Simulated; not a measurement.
# NiI2: the structure under pressure, part 4 of 4

The task, for NiI2: follow the structure under pressure.

DFT PBE+U+D3(BJ), scalar-relativistic, plane waves, PAW.

**6. Relaxing cell and atoms: 20 GPa**

The COD entry's cell or inner coordinates are ideal or old and differ from later refinements, so a difference from it is no clean test against experiment.

It takes the final geometry of step 5.

input.yaml reads:

```yaml
crystal:
  lattice:
    - [3.6516316361, 0.0, 0.0]
    - [-1.8258158181, 3.1624331939, 8.4746e-06]
    - [0.0, 2.1083194911, 11.2557774201]
  atoms:
    - { symbol: Ni, position: [0.0, 0.0, 0.0], spin: 2.0 }
    - { symbol: Ni, position: [0.5, 0.0, 0.5], spin: -2.0 }
    - { symbol: I, position: [0.3773447594, 0.7546895188, 0.8679648497] }
    - { symbol: I, position: [0.8773447954, 0.7546895907, 0.3679647468] }
    - { symbol: I, position: [0.1226552046, 0.2453104093, 0.6320352532] }
    - { symbol: I, position: [0.6226552406, 0.2453104812, 0.1320351503] }
magnetization:
  spin_polarized: true
scf:
  occupations: { method: gaussian, width: 0.02 }
output:
  forces: true
  stress: true
  populations: true
hamiltonian:
  dispersion: d3bj
  hubbard: { sites: [{ species: Ni, l: d, u_eff: 3.0 }] }
  xc: pbe
relax:
  f_tol: 0.01
  cell: { stress_tol: 0.05, p_target: 20 }
kpoints:
  mp_grid: { grid: [9, 9, 3] }
```

Launch:

```console
dft run input.yaml --threads 4 --pin off --max-ram 10240MiB --backend cpu --events-out ev --progress --plain --runs-dir out
```

Standard output:

```text
Warning: 8 symmetry operations that the atoms keep within the bar at which the run's group was sought (crystal.symmetry.tolerance 1.0e-5, or twice it) were not taken beside the 4 unitary ones that the detection took (of a slab, those that keep its plane). If the more symmetric cell is meant, write the vectors of crystal.lattice to more decimals, or, with the positions in fractional coordinates, give it by lengths and angles (which lays the cell in the standard orientation, to which the deck's other Cartesian keys then refer), with the lengths that are meant to be equal typed equal, the angles likewise, and each angle that the symmetry fixes typed at its exact value (of a frozen-density pass: in the run whose state it reads). The detection then takes those 8 too, where the atoms keep them as a group. The lattice (crystal.lattice as typed, or as saved on a frozen-density pass laid at its state's geometry) misses each of them by more than the tolerance, the farthest off changing a squared length by the fraction 1.8e-5. The run does not impose them: its cell is that one, or, where this deck is also told that its lattice was moved onto its group, that cell laid onto the operations that were taken. If the cell is strained on purpose, what lies past the tolerance is rightly left out.
Warning: RAYON_NUM_THREADS=4 ignored (pool sized by the plan → 4); use --threads N
Ni: projections on atomic orbitals take those of the free atom [Ne] 3s2 3p6 3d8 4s2, of charge +0.00 (hamiltonian.pseudopotentials.projection_atoms); the dataset's partial waves leave at most 1.6e-6 of an orbital's norm unspanned inside its sphere
I: projections on atomic orbitals take those of the free atom [Kr] 4d10 5s2 5p5, of charge +0.00 (hamiltonian.pseudopotentials.projection_atoms); the dataset's partial waves leave at most 9.4e-6 of an orbital's norm unspanned inside its sphere
Engine: dft, x86_64-unknown-linux-gnu
Pseudopotentials: kind: paw
Pseudopotential: Ni, paw, valence charge 18, recommended cutoff 420 eV (normal), Ni.paw
Pseudopotential: I, paw, valence charge 17, recommended cutoff 420 eV (normal), I.paw
Functional definition: PBE
  parameter kappa = 0.804
  parameter beta = 0.06672455060314922
  exchange = pbe_x(kappa = kappa, mu = beta*pi^2/3)
  correlation = pbe_c(beta = beta)
Crystal: 6 atoms, lattice volume = 129.982 Å³
Basis set: ecut = 420 eV, 2497 PW (Γ), exchange–correlation on 50×50×160 points (8 copies of the dense FFT grid, shifted against one another)
Bands: 65, of which v1, the nominal top of the filled ones, is band 52 counted from 1 (51 counted from 0)
Symmetry: 4 space group operations
k-points: 70 of 243
Non-local potential: Ni, projectors of the file, l = 0: 3, l = 1: 2, l = 2: 3, l = 3: 1
Non-local potential: I, projectors of the file, l = 0: 2, l = 1: 2, l = 2: 2, l = 3: 2
PAW form: soft (Blöchl's): semilocal exchange-correlation on the pseudo side does not see the compensation charge
PAW one-centre angular grid: Ni, 590 points (default); XC on 64 Gauss nodes
PAW one-centre angular grid: I, 590 points (default); XC on 64 Gauss nodes
Initial density: superposition of atomic densities (chi_scale 0.1, normalization cell, long waves kept (reshape's long-wave potential 0.05 eV rms))
Starting moments: Σ|m| = 4 μB on 2 of 6 sites
Initial wavefunctions: pseudopotential atomic-orbital guess
Functional: x = pbe(κ = 0.804, μ = 0.2195149727645171), c = pbe(β = 0.06672455060314922)
the translation (0.5, 0, 0.5) carries every atom to within crystal.symmetry.tolerance of an atom of its element with the starting moment reversed, but both spin channels are solved: the dense FFT box has an odd point count along it
SCF iter   1: F=—  HF=-41743.859935 eV  |F-HF|=—  |Δ(HF+E_count)|=         —  Δρ=1.63e-1 (↑1.63e-1 ↓1.63e-1)  dr2=8.78e1  dr2_m=1.36e1  M=0.000 μB ∫|m|=0.568 μB  β_m=0.30  ethr=3.10e-3  ⟨swp⟩=7.2  Hψ=36150  notcnv=0  defer=160
[... 118 lines left out ...]
[... 10 lines left out ...]
SCF 1 converged in 27 iterations: F = -41730.140168 eV  dr2 = 9.19e-9
Symmetry: 1 space group operations
k-points: 122 of 243 (time reversal used)
[... 2 lines left out ...]
spin=Collinear: Kerker preconditioning applied to the charge; magnetization (m = ρ↑ − ρ↓) channel mixes plain (no charge-response kernel on spin).
[... 20 lines left out ...]
SCF 2 converged in 20 iterations: F = -41730.140168 eV  dr2 = 7.39e-9
a single-point calculation of the run's input, under the relaxation's own `scf.mixing.negative_modes` where the relaxation goes by `scf.lower_state_search: light` itself or types `scf.max_iter`, was made at the relaxed geometry, from the atoms, with one SCF from other starting moments behind it, in 47 SCF iterations in all. It converged +0.0 meV from the relaxation's final energy, with moments (1.01, -1.01, 0.14, -0.14, -0.14, 0.14 Bohr magnetons, atom by atom), which does not count as lower, and the relaxation's result stands. No further magnetic order was relaxed to its end, and one can end lower (see `relax.adjacent_minimum`).
SCF converged after 10 iterations
Magnetization: 0.0000 μB (52.0000 up, 52.0000 down)
Absolute magnetization: 3.1753 μB (∫|ρ↑−ρ↓|, with the PAW one-centre terms)
Spin contamination: 1.5154 ħ² per cell (⟨S²⟩ above its minimum at these occupations)
Per-site moments (μB) at R_I (Å): [(1.014479377582227, 1.0497279247256612), (-1.0144776984945743, 1.0497276563169098), (0.1427901285896708, 1.0497279247256612), (-0.1427903962352834, 1.0497276563169098), (-0.1427903962352831, 1.0497276563169098), (0.1427901285896709, 1.0497279247256612)]
Free energy (F): -41730.140168 eV
Harris-Foulkes:  -41730.140168 eV  (|F-HF|=2.91e-11)
Internal energy: -41730.139696 eV  (E = F + TS)
E sigma→0 (E₀):  -41730.139932 eV
Entropy (-TS):   -0.000472 eV (-0.079 meV/atom)
Fermi energy:    14.541706 eV
--- Per-component energies (eV) ---
  E_band       = -1770.994772
  E_kinetic    = 1343.039021
  E_local      = -15113.326475  (includes V_loc(G=0)·N_el)
  E_nonlocal   = 925.707552
  E_hartree    = 7287.643707
  E_xc         = -689.497447
  E_vxc        = -743.738958  (∫ρ·V_xc dr)
  E_hubbard    = 1.972020  (on-site DFT+U / exact-exchange correction)
  E_vhub       = -22.548957  (the Hubbard potential's part of the band-sum identity)
  E_paw        = -22535.831125  (= ΣΔE_a)
  E_vpaw       = -2735.415631  (= ΣTr[D̂ρ^β])
  E_aug_tail   = 0.001157  (compensation charges beyond the density's cutoff)
  E_ewald      = -12946.882996
  E_disp       = -2.965110  (pairwise vdW)
  E_smearing   = -0.000472  (= −TS)
  E_closure    = 0.000000  (closes the sum)
  Σ components = -41730.140168   (vs F -41730.140168, Δ=0.00e0)
--- Forces (eV/Å), atoms counted from 1 ---
  atom   1  Ni     0.00000000     0.00000000     0.00000000
  atom   2  Ni    -0.00000000     0.00000000     0.00000000
  atom   3  I      0.00000000    -0.00210088     0.00112024
  atom   4  I      0.00000000    -0.00210027     0.00110755
  atom   5  I     -0.00000000     0.00210027    -0.00110755
  atom   6  I     -0.00000000     0.00210088    -0.00112024
  max |Σ_I F_I| component: 2.17e-19 eV/Å
--- Stress (GPa, compression-positive) ---
       20.039204       0.000000      -0.000000
        0.000000      20.017675       0.016376
       -0.000000       0.016376      20.023494
  P = ⅓ Tr σ = 20.0268 GPa (200.268 kbar)
--- Band table (eV; the first three rows and the last of 140) ---
[... 4 lines left out ...]
--- Relaxed structure (6 steps of the walk, 5 accepted, 1 SCFs on fresh bases) ---
  F+E_penalty+E_count = -41730.14016846 eV   max|allowed force component| = 2.101e-3 eV/Å   (the final SCF, on the basis selected at the relaxed cell)
  cell:  # Å, volume = 123.4721 Å³
    - [3.5925213120152497, 2.8400049353102956e-11, -5.319612796573669e-12]
    - [-1.7962606560322318, 3.1126542679901514, -0.000466313571544989]
    - [-4.164739965097614e-14, 2.073443758809073, 11.041458872355625]
  atoms:
    - { symbol: Ni, position: [1.4961648051240032e-20, 2.992329610221393e-20, -4.495125023625767e-20] }
    - { symbol: Ni, position: [0.5, -5.551115123125783e-17, 0.49999999999999994] }
    - { symbol: I, position: [0.3778594042855512, 0.7557188085711026, 0.8664655471015494] }
    - { symbol: I, position: [0.8778593540677998, 0.7557187081355999, 0.36646565454369767] }
    - { symbol: I, position: [0.12214064593220003, 0.24428129186440006, 0.633534345456302] }
    - { symbol: I, position: [0.6221405957144488, 0.24428119142889748, 0.13353445289845048] }
--- Löwdin populations: 6 sites ---
  site symbol       q [e]    m [muB]
     0     Ni     17.4839     0.9526
     1     Ni     17.4839    -0.9526
     2      I     17.0868     0.3075
     3      I     17.0868    -0.3075
     4      I     17.0868    -0.3075
     5      I     17.0868     0.3075
  spilling = 0.006587 (of n_electrons = 104.000000)
```

Wall time 3.5 min (4 threads of Intel Xeon 6975P-C (Granite Rapids), shared host); peak memory 1.8 GiB.

Step by step:

```
step  energy from step 1 (eV/cell)  largest force component (eV/Å)  pressure (GPa)  volume (Å³)
   1                        0.0000                          0.0024           15.02       129.98
   2                        2.3876                          1.9792           27.49       114.47
   3                        0.6371                          0.0937           19.71       124.09
   4                        0.6891                          0.0070           19.89       123.64
   5                        0.7000                          0.0544           20.04       123.55
   6                        0.7088                          0.0021           20.02       123.47
   7                        0.7107                          0.0021           20.03       123.47
   7                        0.7107                          0.0021           20.03       123.47
```

Step 1 is the start. Step 7 repeats the geometry before it on a plane-wave basis chosen anew for that cell, so its energy need not be comparable with the rows above. Step 2 was tried and not accepted.

«Before» is this run's own start.

|  | before | after | change |
| --- | --- | --- | --- |
| a (Å) | 3.652 | 3.593 | -1.6 % |
| b (Å) | 3.652 | 3.594 | -1.6 % |
| c (Å) | 11.452 | 11.234 | -1.9 % |
| α (°) | 80.83 | 80.81 | 0.0 % |
| γ (°) | 120.00 | 119.99 | 0.0 % |
| volume (Å³/atom) | 21.66 | 20.58 | -5.0 % |
| shortest distance (Å) | 2.579 | 2.545 | -1.3 % |
| space group (0.01 Å) | R-3m | R-3m | same |

Per atom:

```tsv
atom	moment in the atom's sphere (μB)	Löwdin electrons
Ni1	1.01	17.48
Ni2	-1.01	17.48
I3	0.14	17.09
I4	-0.14	17.09
I5	-0.14	17.09
I6	0.14	17.09
```

The Löwdin counts miss 0.68 of the 104 electrons, which the atomic orbitals do not span, so they are no charges.

**7. The runs side by side**

This closing draws on all 4 parts.

| step | volume (Å³/atom) | pressure (GPa) | energy above the lowest (meV/atom) | gap on the mesh (eV) | moment (μB/cell) | largest site moment (μB) | time |
| --- | --- | --- | --- | --- | --- | --- | --- |
| 2 | 28.57 | 0.0 | 0.0 | 0.86 | 0.00 | 1.35 | 2.1 min |
| 3 | 24.86 | 5.0 | 48.1 | 0.60 | 0.00 | 1.26 | 2 min |
| 4 | 22.97 | 10.0 | 134.4 | 0.33 | 0.00 | 1.18 | 2.4 min |
| 5 | 21.66 | 15.0 | 235.8 | 0.08 | 0.00 | 1.11 | 3.7 min |
| 6 | 20.58 | 20.0 | 354.3 | 0.00 | 0.00 | 1.01 | 3.5 min |

```
                           quantity                                                                        value
relaxed cell, step 2 (conventional)  a = 3.920 Å, b = 3.920 Å, c = 19.325 Å, α = 90.00°, β = 90.00°, γ = 120.00°
```

From 0 to 20 GPa the volume falls by 28.0 %, and the gap on the mesh goes from 0.86 eV to none (metal). A measured lattice constant a of NiI2 is 3.922 Å (300 K; quoted in “Effects of Pressure on the Electronic and Magnetic Properties of Bulk NiI2”, 2023, arxiv:2306.04729); the calculated 3.920 Å misses it by -0.1 %. Measured lattice constant c of NiI2: 19.808 Å (300 K; quoted in “Effects of Pressure on the Electronic and Magnetic Properties of Bulk NiI2”, 2023, arxiv:2306.04729). This calculation gives 19.325 Å (-2.4 %). That is the cell relaxed with PBE+U+D3(BJ), without thermal expansion or zero-point motion. The magnetic state reached may not be the lowest one. These runs have no spin-orbit coupling; with I it would split and shift bands.
